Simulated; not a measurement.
# Cs3BiF6: one candidate structure, part 2 of 2

Where does Cs3BiF6 go from the start given, structure listed in a database for this formula (Fm-3m, No. 225)?

DFT r2SCAN, scalar-relativistic, plane waves, PAW.

## Step 4: Changed: dr2_threshold 1.0e-11

input.yaml

```yaml
crystal:
  lattice:
    - [0.0, 5.0478170631, 5.0478170631]
    - [5.0478170631, 0.0, 5.0478170631]
    - [5.0478170631, 5.0478170631, 0.0]
  atoms:
    - { symbol: Cs, position: [0.75, 0.75, 0.75] }
    - { symbol: Cs, position: [0.25, 0.25, 0.25] }
    - { symbol: Cs, position: [0.5, 0.5, 0.5] }
    - { symbol: Bi, position: [0.0, 0.0, 0.0] }
    - { symbol: F, position: [0.7768225895, 0.2231774105, 0.2231774105] }
    - { symbol: F, position: [0.2231774105, 0.2231774105, 0.7768225895] }
    - { symbol: F, position: [0.2231774105, 0.7768225895, 0.7768225895] }
    - { symbol: F, position: [0.2231774105, 0.7768225895, 0.2231774105] }
    - { symbol: F, position: [0.7768225895, 0.2231774105, 0.7768225895] }
    - { symbol: F, position: [0.7768225895, 0.7768225895, 0.2231774105] }
basis:
  ecutwfc: 500
kpoints:
  mp_grid: { grid: [4, 4, 4] }
hamiltonian:
  xc: r2scan
scf:
  occupations: { method: gaussian, width: 0.02 }
  convergence: { dr2_threshold: 1.0e-11 }
output:
  forces: true
  eigenvalues: true
  stress: true
```

Launch:

```sh
> dft run input.yaml --threads 1 --pin off --max-ram 2560MiB --backend cpu --events-out ev --progress --plain --runs-dir out
```

What it wrote, shortened:

```text
Warning: RAYON_NUM_THREADS=1 ignored (pool sized by the plan → 1); use --threads N
[...]
Pseudopotentials: kind: paw
Pseudopotential: Cs, paw, valence charge 9, recommended cutoff 500 eV (meta_gga), Cs.paw
Pseudopotential: Bi, paw, valence charge 15, recommended cutoff 500 eV (meta_gga), Bi.paw
Pseudopotential: F, paw, valence charge 7, recommended cutoff 500 eV (meta_gga), F.paw
Functional definition: r2SCAN
[...]
Crystal: 10 atoms, lattice volume = 257.241 Å³
Basis set: ecut = 500 eV, 6423 PW (Γ), exchange–correlation on 216×216×216 points (64 copies of the dense FFT grid, shifted against one another)
Bands: 52, of which v1, the nominal top of the filled ones, is band 42 counted from 1 (41 counted from 0)
Symmetry: 48 space group operations
Space group: Fm-3m (ITA 225), of the structure as read, at distance tolerance 6.4e-5 Å
k-points: 8 of 64
[...]
SCF converged after 10 iterations
Free energy (F): -34337.837829 eV
[...]
E sigma→0 (E₀):  -34337.837829 eV
Fermi energy:    5.635604 eV
[...]
--- Forces (eV/Å), atoms counted from 1 ---
  atom   1  Cs     0.00000000    -0.00000000    -0.00000000
  atom   2  Cs    -0.00000000    -0.00000000    -0.00000000
  atom   3  Cs     0.00000000    -0.00000000    -0.00000000
  atom   4  Bi     0.00000000    -0.00000000     0.00000000
  atom   5  F     -0.00082910    -0.00000000     0.00000000
  atom   6  F     -0.00000000     0.00000000    -0.00082910
  atom   7  F      0.00082910     0.00000000    -0.00000000
  atom   8  F      0.00000000    -0.00082910     0.00000000
[...]
--- Stress (GPa, compression-positive) ---
       -0.006550      -0.000000       0.000000
        0.000000      -0.006550      -0.000000
        0.000000      -0.000000      -0.006550
  P = ⅓ Tr σ = -0.0065 GPa (-0.065 kbar)
--- Band table (eV; the first three rows and the last of 8) ---
[...]
```

Run time: 37 s. Hardware: 1 thread of Arm Neoverse N1, shared host; peak memory 1.2 GiB.

```csv
run,ending,energy change,pressure (GPa),gap (eV),force (eV/Å),cycles,time
step 3,converged,0,0.0,4.99,0.00,-,2 min
variant,converged,0.0 meV/atom,0.0,4.99,0.00,10,37 s
```

Same state: the changed convergence setting leaves the energy within 0.5 meV/atom.

## Step 5: Results

What follows sums up all 2 parts. Changes of volume or cell count from the first structure of part 1.

Formation energies count from the elements, computed with the same settings in runs not shown here.

```
                          quantity                                                                         value
               cell (conventional)  a = 10.096 Å, b = 10.096 Å, c = 10.096 Å, α = 90.00°, β = 90.00°, γ = 90.00°
                       space group                                                               Fm-3m (No. 225)
                            volume                                                                 25.72 Å³/atom
                   gap on the mesh                                                                       4.99 eV
formation energy from the elements                                                                -2.787 eV/atom
```

What this shows: The space group stayed Fm-3m, and from the first guess the volume went from 25.57 to 25.72 Å³/atom. With -2.79 eV/atom it lies under the elements, which doesn't yet make it stable against other compounds of them. Spin-orbit coupling is left out, which matters for the bands of Bi.

The gaps are Kohn-Sham values of a semilocal functional, not quasiparticle or optical gaps. Such gaps usually fall short of the measured ones; spin-orbit coupling, left out here, narrows gaps with Bi, so the two errors partly cancel.
